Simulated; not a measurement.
# AlAsH (doublet): PBE, r2SCAN, PBE0, B3LYP, wB97M-V, B2PLYP, RPA-PBE over vertical spin and charge gaps, cc-pVDZ, part 2 of 3

Gaussian basis; cc-pVDZ, all electrons in the functionals, frozen cores in the correlation of double hybrids and RPA.

### Step 12. PBE0, charge 1, singlet

The input, in.yaml:

```yaml
crystal:
  periodic: [false, false, false]
  atoms:
    - {symbol: Al, position_ang: [0.000000, -0.010984, 1.677500]}
    - {symbol: As, position_ang: [0.000000, -0.015337, -0.603790]}
    - {symbol: H, position_ang: [0.000000, 1.434043, -0.024416]}
basis:
  gaussian: {orbitals: cc-pVDZ}
total_charge: 1
magnetization: {spin_polarized: true, initial_magnetization: 0}
hamiltonian: {xc: {name: PBE0}}
output: {orbitals: {seedname: orbitals}}
```

The run is started by

```sh
dft run in.yaml --threads 1 --pin off --events-out ev --progress --plain --max-ram 4096MiB --backend cpu
```

The log of the run (excerpt; [...] marks lines left out):

```text
Functional definition: PBE0
  name "PBE0"
  cite "Adamo & Barone, J. Chem. Phys. 110, 6158 (1999) doi:10.1063/1.478522"
  cite "Perdew, Burke & Ernzerhof, Phys. Rev. Lett. 77, 3865 (1996) doi:10.1103/PhysRevLett.77.3865"
  parent pbe
[...]
555 factors; integrals over basis functions are off by at most 9.3e-4 eV
[...]
mean field -67434.11549585 eV, -2478.1580359873 hartree, gradient 4.9e-6 eV, S^2 1.011959; 4 other end points of the search recorded, 0 dependent functions left out
reference -67434.11551910 eV, -2478.1580368418 hartree; 23, 23 occupied and 27, 27 virtual orbitals, 555 factors
Total energy: -67434.11551910 eV, -2478.1580368418 hartree
```

It took 6 s on 1 thread of AMD EPYC 7R13, shared host; peak memory 0.27 GiB.

From the report: ⟨S²⟩ of the determinant 1.012 (pure singlet: 0.00). The determinant is far from a pure spin state, so its energy mixes those of several spin states (harmless only where they are near-degenerate, as at dissociation).

From charge 0, doublet: +181.7 kcal/mol.

### Step 13. PBE0, charge 1, triplet

in.yaml, as its differences from that of step 12:

```diff
@@ -9,3 +9,3 @@
 total_charge: 1
-magnetization: {spin_polarized: true, initial_magnetization: 0}
+magnetization: {spin_polarized: true, initial_magnetization: 2}
 hamiltonian: {xc: {name: PBE0}}
```

Launched as before.

The log of the run (excerpt; [...] marks lines left out):

```text
Functional definition: PBE0
  name "PBE0"
  cite "Adamo & Barone, J. Chem. Phys. 110, 6158 (1999) doi:10.1063/1.478522"
  cite "Perdew, Burke & Ernzerhof, Phys. Rev. Lett. 77, 3865 (1996) doi:10.1103/PhysRevLett.77.3865"
  parent pbe
[...]
555 factors; integrals over basis functions are off by at most 9.3e-4 eV
[...]
mean field -67434.26337049 eV, -2478.1634702800 hartree, gradient 3.1e-5 eV, S^2 2.009666; 0 other end points of the search recorded, 0 dependent functions left out
reference -67434.26339453 eV, -2478.1634711636 hartree; 24, 22 occupied and 26, 28 virtual orbitals, 555 factors
Total energy: -67434.26339453 eV, -2478.1634711636 hartree
```

Run time: 1.7 s. Hardware: 1 thread of AMD EPYC 7R13, shared host; peak memory 0.27 GiB.

From the report: ⟨S²⟩ of the determinant 2.010 (pure triplet: 2.00).

From charge 0, doublet: +178.3 kcal/mol.

Orbitals, density, ELF and potential are computed afterwards from the orbital file.

Frontier orbitals at PBE0/cc-pVDZ (alpha spin), with the share of their density that lies nearest to each atom:

```tsv
orbital	energy (eV)	lies on
HOMO-1	-13.32	As2 74 %; Al1 15 %; H3 11 %
HOMO	-12.49	Al1 61 %; As2 35 %
LUMO	-7.41	Al1 81 %; As2 15 %
```

ELF in a plane through or near 3 of the atoms.

Ten even steps from '0' (0.00) to '9' (1.00):
```
0000000000000000000000000000
0000000000000000000000000000
0000000123332210000000000000
0000002456665421100000000000
0000136788777665432111100000
0000257887544576654433431000
0000368873354268865567887300
0001368852635368731147999610
0000257852556366322115999830
0000135663222263177733899960
0000013466665553168722999951
0000001368999953102127999940
0000001379999953322479999730
0000001379999953357899999510
0000000269999821246899984100
0000000036888510124677631000
0000000000121000000111000000
0000000000000000000000000000
0000000000000000000000000000
0000000000000000000000000000
```
The map spans 8.0 Å across and 6.8 Å up, centred on the molecule. Atoms in the plane (x, y in Å): Al1 (1.4, 0.0), As2 (-0.7, 0.8), H3 (-0.7, -0.8).

log10 of the density (e/Å³) in the same plane.

Values, 10 rows by 14 columns:
```
-4.0 -4.0 -4.0 -3.5 -3.1 -3.0 -2.9 -3.1 -3.4 -3.6 -3.7 -3.7 -3.8 -3.9
-3.8 -3.9 -3.2 -2.5 -2.1 -1.8 -1.8 -2.1 -2.4 -2.7 -3.0 -3.4 -3.7 -4.0
-3.6 -3.3 -2.5 -1.7 -1.1 -0.7 -0.6 -1.0 -1.5 -1.7 -2.0 -2.4 -2.9 -3.4
-3.7 -2.9 -2.1 -1.2 -0.3  0.8  1.0 -0.3 -0.7 -0.9 -1.1 -1.5 -2.1 -2.8
-3.9 -2.9 -2.0 -1.1 -0.3  1.4  1.6 -0.2 -0.4  0.4 -0.5 -1.0 -1.7 -2.4
-4.0 -3.1 -2.3 -1.5 -0.8 -0.2 -0.1 -0.4  0.0  1.5  0.2 -0.8 -1.5 -2.3
-4.0 -3.7 -2.8 -2.0 -1.2 -0.3  0.0 -0.8 -0.9 -0.7 -0.8 -1.2 -1.8 -2.5
-4.0 -4.0 -3.4 -2.7 -1.9 -1.3 -1.2 -1.5 -1.6 -1.5 -1.6 -1.9 -2.4 -3.0
-4.0 -4.0 -4.0 -3.5 -2.9 -2.5 -2.5 -2.6 -2.6 -2.5 -2.6 -2.8 -3.2 -3.5
-4.0 -4.0 -4.0 -4.0 -4.0 -3.8 -3.6 -3.6 -3.6 -3.5 -3.5 -3.7 -4.0 -4.0
```
The map spans 8.0 Å across and 6.8 Å up, centred on the molecule. Atoms in the plane (x, y in Å): Al1 (1.4, 0.0), As2 (-0.7, 0.8), H3 (-0.7, -0.8).

On the surface of density 0.002 e/bohr³ the electrostatic potential runs from 4.86 V near As2 to 7.40 V near Al1.

The spin density lies nearest to As2 55 %; Al1 38 %; H3 8 %.

### Step 14. B3LYP, charge 0, doublet

in.yaml, as its differences from that of step 13:

```diff
@@ -8,5 +8,3 @@
   gaussian: {orbitals: cc-pVDZ}
-total_charge: 1
-magnetization: {spin_polarized: true, initial_magnetization: 2}
-hamiltonian: {xc: {name: PBE0}}
-output: {orbitals: {seedname: orbitals}}
+magnetization: {spin_polarized: true, initial_magnetization: 1}
+hamiltonian: {xc: {name: B3LYP}}
```

Launched as before.

The log of the run (excerpt; [...] marks lines left out):

```text
Functional definition: B3LYP
  name "B3LYP"
  cite "Stephens, Devlin, Chabalowski & Frisch, J. Phys. Chem. 98, 11623 (1994) doi:10.1021/j100096a001"
  cite "Becke, Phys. Rev. A 38, 3098 (1988) doi:10.1103/PhysRevA.38.3098"
  cite "Lee, Yang & Parr, Phys. Rev. B 37, 785 (1988) doi:10.1103/PhysRevB.37.785"
  cite "Vosko, Wilk & Nusair, Can. J. Phys. 58, 1200 (1980) doi:10.1139/p80-159"
[...]
555 factors; integrals over basis functions are off by at most 9.3e-4 eV
[...]
mean field -67454.18129039 eV, -2478.8954403356 hartree, gradient 4.7e-6 eV, S^2 0.756580; 4 other end points of the search recorded, 0 dependent functions left out
reference -67454.18147800 eV, -2478.8954472303 hartree; 24, 23 occupied and 26, 27 virtual orbitals, 555 factors
Total energy: -67454.18147800 eV, -2478.8954472303 hartree
```

Run time: 3.9 s. Hardware: 1 thread of AMD EPYC 7R13, shared host; peak memory 0.27 GiB.

From the report: ⟨S²⟩ of the determinant 0.757 (pure doublet: 0.75).

### Step 15. B3LYP, charge 0, quartet

in.yaml, as its differences from that of step 14:

```diff
@@ -8,3 +8,3 @@
   gaussian: {orbitals: cc-pVDZ}
-magnetization: {spin_polarized: true, initial_magnetization: 1}
+magnetization: {spin_polarized: true, initial_magnetization: 3}
 hamiltonian: {xc: {name: B3LYP}}
```

The command is unchanged.

The log of the run (excerpt; [...] marks lines left out):

```text
Functional definition: B3LYP
  name "B3LYP"
  cite "Stephens, Devlin, Chabalowski & Frisch, J. Phys. Chem. 98, 11623 (1994) doi:10.1021/j100096a001"
  cite "Becke, Phys. Rev. A 38, 3098 (1988) doi:10.1103/PhysRevA.38.3098"
  cite "Lee, Yang & Parr, Phys. Rev. B 37, 785 (1988) doi:10.1103/PhysRevB.37.785"
  cite "Vosko, Wilk & Nusair, Can. J. Phys. 58, 1200 (1980) doi:10.1139/p80-159"
[...]
555 factors; integrals over basis functions are off by at most 9.3e-4 eV
[...]
mean field -67451.77559760 eV, -2478.8070327561 hartree, gradient 6.5e-6 eV, S^2 3.755098; 7 other end points of the search recorded, 0 dependent functions left out
reference -67451.77578070 eV, -2478.8070394851 hartree; 25, 22 occupied and 25, 28 virtual orbitals, 555 factors
Total energy: -67451.77578070 eV, -2478.8070394851 hartree
```

Run time: 8 s. Hardware: 1 thread of AMD EPYC 7R13, shared host; peak memory 0.27 GiB.

From the report: ⟨S²⟩ of the determinant 3.755 (pure quartet: 3.75).

From charge 0, doublet: +55.5 kcal/mol.

### Step 16. B3LYP, charge 1, singlet

in.yaml, as its differences from that of step 15:

```diff
@@ -8,3 +8,4 @@
   gaussian: {orbitals: cc-pVDZ}
-magnetization: {spin_polarized: true, initial_magnetization: 3}
+total_charge: 1
+magnetization: {spin_polarized: true, initial_magnetization: 0}
 hamiltonian: {xc: {name: B3LYP}}
```

Same command.

The log of the run (excerpt; [...] marks lines left out):

```text
Functional definition: B3LYP
  name "B3LYP"
  cite "Stephens, Devlin, Chabalowski & Frisch, J. Phys. Chem. 98, 11623 (1994) doi:10.1021/j100096a001"
  cite "Becke, Phys. Rev. A 38, 3098 (1988) doi:10.1103/PhysRevA.38.3098"
  cite "Lee, Yang & Parr, Phys. Rev. B 37, 785 (1988) doi:10.1103/PhysRevB.37.785"
  cite "Vosko, Wilk & Nusair, Can. J. Phys. 58, 1200 (1980) doi:10.1139/p80-159"
[...]
555 factors; integrals over basis functions are off by at most 9.3e-4 eV
[...]
mean field -67446.28871492 eV, -2478.6053935367 hartree, gradient 2.0e-6 eV, S^2 1.008341; 6 other end points of the search recorded, 0 dependent functions left out
reference -67446.28890520 eV, -2478.6054005297 hartree; 23, 23 occupied and 27, 27 virtual orbitals, 555 factors
Total energy: -67446.28890520 eV, -2478.6054005297 hartree
```

Run time: 7 s. Hardware: 1 thread of AMD EPYC 7R13, shared host; peak memory 0.27 GiB.

From the report: ⟨S²⟩ of the determinant 1.008 (pure singlet: 0.00). The determinant is far from a pure spin state, so its energy mixes those of several spin states (harmless only where they are near-degenerate, as at dissociation).

From charge 0, doublet: +182.0 kcal/mol.

### Step 17. B3LYP, charge 1, triplet

in.yaml, as its differences from that of step 16:

```diff
@@ -9,3 +9,3 @@
 total_charge: 1
-magnetization: {spin_polarized: true, initial_magnetization: 0}
+magnetization: {spin_polarized: true, initial_magnetization: 2}
 hamiltonian: {xc: {name: B3LYP}}
```

Launched as before.

The log of the run (excerpt; [...] marks lines left out):

```text
Functional definition: B3LYP
  name "B3LYP"
  cite "Stephens, Devlin, Chabalowski & Frisch, J. Phys. Chem. 98, 11623 (1994) doi:10.1021/j100096a001"
  cite "Becke, Phys. Rev. A 38, 3098 (1988) doi:10.1103/PhysRevA.38.3098"
  cite "Lee, Yang & Parr, Phys. Rev. B 37, 785 (1988) doi:10.1103/PhysRevB.37.785"
  cite "Vosko, Wilk & Nusair, Can. J. Phys. 58, 1200 (1980) doi:10.1139/p80-159"
[...]
555 factors; integrals over basis functions are off by at most 9.3e-4 eV
[...]
mean field -67446.42113164 eV, -2478.6102597617 hartree, gradient 2.2e-5 eV, S^2 2.006694; 0 other end points of the search recorded, 0 dependent functions left out
reference -67446.42132240 eV, -2478.6102667719 hartree; 24, 22 occupied and 26, 28 virtual orbitals, 555 factors
Total energy: -67446.42132240 eV, -2478.6102667719 hartree
```

It took 1.7 s on 1 thread of AMD EPYC 7R13, shared host; peak memory 0.27 GiB.

From the report: ⟨S²⟩ of the determinant 2.007 (pure triplet: 2.00).

From charge 0, doublet: +179.0 kcal/mol.

### Step 18. wB97M-V, charge 0, doublet

in.yaml, as its differences from that of step 17:

```diff
@@ -8,4 +8,4 @@
   gaussian: {orbitals: cc-pVDZ}
-total_charge: 1
-magnetization: {spin_polarized: true, initial_magnetization: 2}
-hamiltonian: {xc: {name: B3LYP}}
+magnetization: {spin_polarized: true, initial_magnetization: 1}
+hamiltonian: {xc: {name: wB97M-V}}
+output: {forces: true, orbitals: {seedname: orbitals}}
```

The command is unchanged.

The log of the run:

```text
Functional definition: wB97M-V
  name "wB97M-V"
  cite "Mardirossian & Head-Gordon, J. Chem. Phys. 144, 214110 (2016) doi:10.1063/1.4952647"
  cite "Becke, J. Chem. Phys. 107, 8554 (1997) doi:10.1063/1.475007"
  cite "Vydrov & Van Voorhis, J. Chem. Phys. 133, 244103 (2010) doi:10.1063/1.3521275"
  # Of w^i u^j: cxij and so on, Table III.
  parameter omega = 0.3/bohr
  parameter cx = 0.15
  parameter cx01 = 1.007
  parameter cx10 = 0.259
  parameter css00 = 0.443
  parameter css04 = -1.437
  parameter css10 = -4.535
  parameter css20 = -3.390
  parameter css43 = 4.278
  parameter cos00 = 1.000
  parameter cos10 = 1.358
  parameter cos20 = 2.924
  parameter cos21 = -8.812
  parameter cos60 = -1.390
  parameter cos61 = 9.142
  parameter b = 6.0
  parameter c = 0.01
  gx(w, u) = 1 - cx + cx01*u + cx10*w
  gss(w, u) = css00 + css04*u^4 + css10*w + css20*w^2 + css43*w^4*u^3
  gos(w, u) = cos00 + cos10*w + (cos20 + cos21*u)*w^2 + (cos60 + cos61*u)*w^6
  exchange = spin_sum(e_x_unif_sr(omega)*gx(b97_w, b97_u_x)) + cx*exact_x_sr(omega) + exact_x_lr(omega)
  correlation = spin_sum(e_c_pw_mod_same_spin*gss(b97_w, b97_u_same))
      + integral(e_c_pw_mod_opposite_spin*gos(b97_w_opposite, b97_u_opposite)) + vv10(b, c)
555 factors; integrals over basis functions are off by at most 9.3e-4 eV
164 factors; integrals over basis functions are off by at most 1.2e-5 eV
mean field evaluation 1: about -67447.5679 eV, gradient 9.2e0 eV
mean field evaluation 2: about -67447.9922 eV, gradient 8.7e0 eV
mean field evaluation 4: about -67448.5803 eV, gradient 2.3e-1 eV
mean field evaluation 8: about -67448.5932 eV, gradient 3.5e-2 eV
mean field evaluation 16: about -67448.5933 eV, gradient 1.5e-4 eV
mean field evaluation 32: about -67448.5294 eV, gradient 3.5e-1 eV
mean field -67448.59333030 eV, -2478.6900865900 hartree, gradient 4.1e-7 eV, S^2 0.757445; 1 other end points of the search recorded, 0 dependent functions left out
the calculation of the forces begins
reference -67448.59336252 eV, -2478.6900877742 hartree; 24, 23 occupied and 26, 27 virtual orbitals, 555 factors
Total energy: -67448.59336252 eV, -2478.6900877742 hartree
Atom 0 at     0.000000    -0.010984     1.677500 Å, force     0.000000    -0.024093     0.379914 eV/Å
Atom 1 at     0.000000    -0.015337    -0.603790 Å, force    -0.000000     0.004635    -0.348629 eV/Å
Atom 2 at     0.000000     1.434043    -0.024416 Å, force    -0.000000     0.019458    -0.031285 eV/Å
Dipole moment:    -0.000000     0.011354     0.474489 e Å
```

Wall time 17 s (1 thread of AMD EPYC 7R13, shared host); peak memory 0.27 GiB.

From the report: ⟨S²⟩ of the determinant 0.757 (pure doublet: 0.75).

### Step 19. wB97M-V, charge 0, quartet

in.yaml, as its differences from that of step 18:

```diff
@@ -8,4 +8,4 @@
   gaussian: {orbitals: cc-pVDZ}
-magnetization: {spin_polarized: true, initial_magnetization: 1}
+magnetization: {spin_polarized: true, initial_magnetization: 3}
 hamiltonian: {xc: {name: wB97M-V}}
-output: {forces: true, orbitals: {seedname: orbitals}}
+output: {orbitals: {seedname: orbitals}}
```

The command is unchanged.

The log of the run (excerpt; [...] marks lines left out):

```text
Functional definition: wB97M-V
  name "wB97M-V"
  cite "Mardirossian & Head-Gordon, J. Chem. Phys. 144, 214110 (2016) doi:10.1063/1.4952647"
  cite "Becke, J. Chem. Phys. 107, 8554 (1997) doi:10.1063/1.475007"
  cite "Vydrov & Van Voorhis, J. Chem. Phys. 133, 244103 (2010) doi:10.1063/1.3521275"
  # Of w^i u^j: cxij and so on, Table III.
[...]
  gx(w, u) = 1 - cx + cx01*u + cx10*w
[...]
555 factors; integrals over basis functions are off by at most 9.3e-4 eV
164 factors; integrals over basis functions are off by at most 1.2e-5 eV
[...]
mean field -67446.10187999 eV, -2478.5985274798 hartree, gradient 9.3e-7 eV, S^2 3.756271; 2 other end points of the search recorded, 0 dependent functions left out
reference -67446.10191084 eV, -2478.5985286134 hartree; 25, 22 occupied and 25, 28 virtual orbitals, 555 factors
Total energy: -67446.10191084 eV, -2478.5985286134 hartree
```

It took 33 s on 1 thread of AMD EPYC 7R13, shared host; peak memory 0.27 GiB.

From the report: ⟨S²⟩ of the determinant 3.756 (pure quartet: 3.75).

From charge 0, doublet: +57.5 kcal/mol.

### Step 20. wB97M-V, charge 1, singlet

in.yaml, as its differences from that of step 19:

```diff
@@ -8,3 +8,4 @@
   gaussian: {orbitals: cc-pVDZ}
-magnetization: {spin_polarized: true, initial_magnetization: 3}
+total_charge: 1
+magnetization: {spin_polarized: true, initial_magnetization: 0}
 hamiltonian: {xc: {name: wB97M-V}}
```

The command is unchanged.

The log of the run (excerpt; [...] marks lines left out):

```text
Functional definition: wB97M-V
  name "wB97M-V"
  cite "Mardirossian & Head-Gordon, J. Chem. Phys. 144, 214110 (2016) doi:10.1063/1.4952647"
  cite "Becke, J. Chem. Phys. 107, 8554 (1997) doi:10.1063/1.475007"
  cite "Vydrov & Van Voorhis, J. Chem. Phys. 133, 244103 (2010) doi:10.1063/1.3521275"
  # Of w^i u^j: cxij and so on, Table III.
[...]
  gx(w, u) = 1 - cx + cx01*u + cx10*w
[...]
555 factors; integrals over basis functions are off by at most 9.3e-4 eV
164 factors; integrals over basis functions are off by at most 1.2e-5 eV
[...]
mean field -67440.81276213 eV, -2478.4041559837 hartree, gradient 1.6e-5 eV, S^2 1.009689; 4 other end points of the search recorded, 0 dependent functions left out
reference -67440.81279598 eV, -2478.4041572274 hartree; 23, 23 occupied and 27, 27 virtual orbitals, 555 factors
Total energy: -67440.81279598 eV, -2478.4041572274 hartree
```

Wall time 25 s (1 thread of AMD EPYC 7R13, shared host); peak memory 0.27 GiB.

From the report: ⟨S²⟩ of the determinant 1.010 (pure singlet: 0.00). The determinant is far from a pure spin state, so its energy mixes those of several spin states (harmless only where they are near-degenerate, as at dissociation).

From charge 0, doublet: +179.4 kcal/mol.

(Continued in part 3 of 3.)
